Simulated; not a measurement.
# GeSb4Te4: In on a Ge site

What does In on a Ge site do to the electrons of GeSb4Te4 (P-3m1 host)? The defect is relaxed in a supercell and its densities are compared with the perfect crystal's.

Computed with an electronic-structure code (DFT PBE, scalar-relativistic, plane waves, PAW, unless a step's input says otherwise).

## 1. The structure to begin with

It takes space group P-3m1 (No. 164, trigonal). The conventional cell has a = 4.334 Å, b = 4.334 Å, c = 17.367 Å, α = 90.00°, β = 90.00°, γ = 120.00°. Ge (site symmetry -3m) has 6 Te at 3.03 Å in its first shell of neighbours. Sb (site symmetry 3m) is surrounded by 3 Sb at 2.94 Å. Around Sb (site symmetry 3m) lie 6 Te at 3.03 to 3.21 Å. Te (site symmetry 3m) is surrounded by 3 Ge at 3.03 Å and 3 Sb at 3.21 Å. Te (site symmetry 3m) has 3 Sb at 3.03 Å in its first shell of neighbours.

Structure file:

```xyz
36
Lattice="8.6685 0.0000 0.0000 -4.3342 7.5071 0.0000 0.0000 0.0000 17.3673" Properties=species:S:1:pos:R:3 pbc="T T T"
Ge    0.0000    0.0000    0.0000
Ge   -2.1671    3.7536    0.0000
Ge    4.3342    0.0000    0.0000
Ge    2.1671    3.7536    0.0000
Sb    0.0000    2.5024    9.4569
Sb   -2.1671    6.2559    9.4569
Sb    4.3343    2.5024    9.4569
Sb    2.1671    6.2559    9.4569
Sb    2.1671    1.2512    7.9105
Sb    0.0000    5.0048    7.9105
Sb    6.5014    1.2512    7.9105
Sb    4.3342    5.0048    7.9105
Sb    2.1671    1.2512   13.6471
Sb    0.0000    5.0048   13.6471
Sb    6.5014    1.2512   13.6471
Sb    4.3342    5.0048   13.6471
Sb    0.0000    2.5024    3.7203
Sb   -2.1671    6.2559    3.7203
Sb    4.3343    2.5024    3.7203
Sb    2.1671    6.2559    3.7203
Te    0.0000    2.5024   15.6618
Te   -2.1671    6.2559   15.6618
Te    4.3343    2.5024   15.6618
Te    2.1671    6.2559   15.6618
Te    2.1671    1.2512    1.7055
Te    0.0000    5.0048    1.7055
Te    6.5014    1.2512    1.7055
Te    4.3342    5.0048    1.7055
Te    0.0000    0.0000   11.9352
Te   -2.1671    3.7536   11.9352
Te    4.3342    0.0000   11.9352
Te    2.1671    3.7536   11.9352
Te    0.0000    0.0000    5.4321
Te   -2.1671    3.7536    5.4321
Te    4.3342    0.0000    5.4321
Te    2.1671    3.7536    5.4321
```

The runs take a perfect supercell of 36 atoms; the defect goes to fractional position (0.000, 0.000, 0.000).

## 2. The perfect supercell

Contents of input.yaml:

```yaml
crystal:
  lattice:
    - [8.668499, 0.0, 0.0]
    - [-4.334249, 7.50714, 0.0]
    - [0.0, 0.0, 17.367316]
  atoms:
    - { symbol: Ge, position: [0.0, 0.0, 0.0] }
    - { symbol: Ge, position: [0.0, 0.5, 0.0] }
    - { symbol: Ge, position: [0.5, 0.0, 0.0] }
    - { symbol: Ge, position: [0.5, 0.5, 0.0] }
    - { symbol: Sb, position: [0.166667, 0.333333, 0.54452] }
    - { symbol: Sb, position: [0.166667, 0.833333, 0.54452] }
    - { symbol: Sb, position: [0.666667, 0.333333, 0.54452] }
    - { symbol: Sb, position: [0.666667, 0.833333, 0.54452] }
    - { symbol: Sb, position: [0.333333, 0.166667, 0.45548] }
    - { symbol: Sb, position: [0.333333, 0.666667, 0.45548] }
    - { symbol: Sb, position: [0.833333, 0.166667, 0.45548] }
    - { symbol: Sb, position: [0.833333, 0.666667, 0.45548] }
    - { symbol: Sb, position: [0.333333, 0.166667, 0.78579] }
    - { symbol: Sb, position: [0.333333, 0.666667, 0.78579] }
    - { symbol: Sb, position: [0.833333, 0.166667, 0.78579] }
    - { symbol: Sb, position: [0.833333, 0.666667, 0.78579] }
    - { symbol: Sb, position: [0.166667, 0.333333, 0.21421] }
    - { symbol: Sb, position: [0.166667, 0.833333, 0.21421] }
    - { symbol: Sb, position: [0.666667, 0.333333, 0.21421] }
    - { symbol: Sb, position: [0.666667, 0.833333, 0.21421] }
    - { symbol: Te, position: [0.166667, 0.333333, 0.9018] }
    - { symbol: Te, position: [0.166667, 0.833333, 0.9018] }
    - { symbol: Te, position: [0.666667, 0.333333, 0.9018] }
    - { symbol: Te, position: [0.666667, 0.833333, 0.9018] }
    - { symbol: Te, position: [0.333333, 0.166667, 0.0982] }
    - { symbol: Te, position: [0.333333, 0.666667, 0.0982] }
    - { symbol: Te, position: [0.833333, 0.166667, 0.0982] }
    - { symbol: Te, position: [0.833333, 0.666667, 0.0982] }
    - { symbol: Te, position: [0.0, 0.0, 0.687221] }
    - { symbol: Te, position: [0.0, 0.5, 0.687221] }
    - { symbol: Te, position: [0.5, 0.0, 0.687221] }
    - { symbol: Te, position: [0.5, 0.5, 0.687221] }
    - { symbol: Te, position: [0.0, 0.0, 0.312779] }
    - { symbol: Te, position: [0.0, 0.5, 0.312779] }
    - { symbol: Te, position: [0.5, 0.0, 0.312779] }
    - { symbol: Te, position: [0.5, 0.5, 0.312779] }
basis:
  ecutwfc: 420
  fft_grid_basis: typed
kpoints:
  mp_grid: { grid: [3, 3, 1] }
hamiltonian:
  xc: pbe
  pseudopotentials: { kind: paw }
scf:
  occupations: { method: gaussian, width: 0.05 }
output:
  forces: true
  stress: false
  eigenvalues: true
  bader: false
  write_density: true
  volumetric_format: npy
```

Command:

```console
> dft run input.yaml --threads 8 --pin off --max-ram 16384MiB --backend cpu --events-out ev --progress --plain --runs-dir out
```

The program printed (excerpt; [...] marks lines left out):

```text
Warning: the atoms were moved onto the symmetric positions of the space group found under crystal.symmetry.tolerance 1.0e-5 (fractional; no operation is sought that the atoms, as they stand in a round, miss by more than twice it, and no atom is moved by as much as it), and the run uses [...]
Warning: RAYON_NUM_THREADS=8 ignored (pool sized by the plan → 8); use --threads N
[...]
Pseudopotentials: kind: paw
Pseudopotential: Ge, paw, valence charge 14, recommended cutoff 420 eV (normal), Ge.paw
Pseudopotential: Sb, paw, valence charge 15, recommended cutoff 420 eV (normal), Sb.paw
Pseudopotential: Te, paw, valence charge 16, recommended cutoff 420 eV (normal), Te.paw
Functional definition: PBE
[...]
Crystal: 36 atoms, lattice volume = 1130.189 Å³
[...]
SCF iter   9: F=-232614.122148 eV  HF=-232614.122148 eV  |F-HF|=1.02e-8  |Δ(HF+E_count)|=   5.30e-8  Δρ=9.49e-7  dr2=1.54e-8  ethr=1.81e-11  ⟨swp⟩=11.3  Hψ=4524  notcnv=0
[...]
SCF converged after 9 iterations
Free energy (F): -232614.122148 eV
[...]
E sigma→0 (E₀):  -232614.119752 eV
Entropy (-TS):   -0.004792 eV (-0.133 meV/atom)
Fermi energy:    9.324766 eV
[...]
--- Forces (eV/Å), atoms counted from 1 ---
  atom   1  Ge     0.00000000    -0.00000000    -0.00000000
  atom   2  Ge     0.00000000     0.00000000    -0.00000000
  atom   3  Ge    -0.00000000    -0.00000000    -0.00000000
  atom   4  Ge    -0.00000000     0.00000000    -0.00000000
  atom   5  Sb    -0.00000000     0.00000000    -0.00869038
  atom   6  Sb    -0.00000000     0.00000000    -0.00869038
  atom   7  Sb    -0.00000000     0.00000000    -0.00869038
  atom   8  Sb    -0.00000000     0.00000000    -0.00869038
[...]
--- Band table (eV) ---
[...]
```

Run time: 18 s. Hardware: 8 threads of Arm Neoverse V1, shared host; peak memory 4.9 GiB.

## 3. Relaxing the defect cell

Atoms within 3.2 Å of the site are nudged at random by about 0.03 Å, and the nearest get small starting moments, so that symmetry and spin can break.

Changes to input.yaml since step 2:

```diff
@@ -6,3 +6,3 @@
   atoms:
-    - { symbol: Ge, position: [0.0, 0.0, 0.0] }
+    - { symbol: In, position: [-0.0014276764, 0.0026305114, 0.0016821413], spin: 0.5 }
     - { symbol: Ge, position: [0.0, 0.5, 0.0] }
@@ -26,10 +26,10 @@
     - { symbol: Sb, position: [0.666667, 0.833333, 0.21421] }
-    - { symbol: Te, position: [0.166667, 0.333333, 0.9018] }
-    - { symbol: Te, position: [0.166667, 0.833333, 0.9018] }
+    - { symbol: Te, position: [0.1696019176, 0.3330781976, 0.899742137], spin: 0.5 }
+    - { symbol: Te, position: [0.1666298847, 0.8342815717, 0.9015118648], spin: 0.5 }
     - { symbol: Te, position: [0.666667, 0.333333, 0.9018] }
-    - { symbol: Te, position: [0.666667, 0.833333, 0.9018] }
-    - { symbol: Te, position: [0.333333, 0.166667, 0.0982] }
+    - { symbol: Te, position: [0.6713372875, 0.8359623892, 0.9020789023], spin: 0.5 }
+    - { symbol: Te, position: [0.3355716511, 0.1668983353, 0.0988162506], spin: 0.5 }
     - { symbol: Te, position: [0.333333, 0.666667, 0.0982] }
-    - { symbol: Te, position: [0.833333, 0.166667, 0.0982] }
-    - { symbol: Te, position: [0.833333, 0.666667, 0.0982] }
+    - { symbol: Te, position: [0.8330032084, 0.1689543437, 0.0992977176], spin: 0.5 }
+    - { symbol: Te, position: [0.8339747215, 0.665582166, 0.0969825725], spin: 0.5 }
     - { symbol: Te, position: [0.0, 0.0, 0.687221] }
@@ -42,2 +42,4 @@
     - { symbol: Te, position: [0.5, 0.5, 0.312779] }
+magnetization:
+  spin_polarized: true
 basis:
@@ -55,5 +57,10 @@
   stress: false
-  eigenvalues: true
+  eigenvalues: false
   bader: false
-  write_density: true
+  write_density: false
   volumetric_format: npy
+  populations: true
+relax:
+  adjacent_minimum: "off"
+  max_steps: 30
+  f_tol: 0.05
```

Command:

```console
> dft run input.yaml --threads 8 --pin off --max-ram 16384MiB --backend cpu --events-out ev --progress --plain --runs-dir out
```

The program printed (excerpt; [...] marks lines left out):

```text
settings of this run that can trade accuracy for cost: output.eigenvalues: false. Do not mix this run's numbers with those of runs without the same settings; the input reference describes each key
Warning: RAYON_NUM_THREADS=8 ignored (pool sized by the plan → 8); use --threads N
[...]
[... 1 set-up line as earlier in the session ...]
Pseudopotential: In, paw, valence charge 13, recommended cutoff 420 eV (normal), In.paw
[... 2 set-up lines as earlier in the session ...]
[...]
WARN: the starting moments were not kept: the SCF closed with an absolute magnetisation of 1.8e-3 μB, where they sum to 3.5 μB in size (7 sites). That is at most 0.1 of that sum. Measured as dr2_m measures the in/out step, that magnetisation stands 2.0e-8 eV from none, at or under the [...]
    23     Te     16.0198     0.0000
    24     Te     16.0200    -0.0000
    25     Te     16.0359     0.0000
    26     Te     16.0199     0.0000
    27     Te     16.0199    -0.0000
    28     Te     16.0450    -0.0000
    29     Te     16.0589     0.0000
    30     Te     16.0592     0.0000
    31     Te     16.0593     0.0000
    32     Te     16.0448    -0.0000
    33     Te     16.0596     0.0000
    34     Te     16.0593     0.0000
    35     Te     16.0592     0.0000
  spilling = 0.002333 (of n_electrons = 551.000000)
settings of this run that can trade accuracy for cost: output.eigenvalues: false. Do not mix this run's numbers with those of runs without the same settings; the input reference describes each key
```

Wall time 9.8 min (8 threads of Arm Neoverse V1, shared host); peak memory 12 GiB.

```
step  energy from step 1 (eV)  largest force component (eV/Å)
   1                    0.000                           0.382
   2                   -0.087                           0.162
   3                   -0.117                           0.069
   4                   -0.113                           0.074
   5                   -0.121                           0.053
   6                   -0.123                           0.005
```

(Continued in part 2 of 3.)
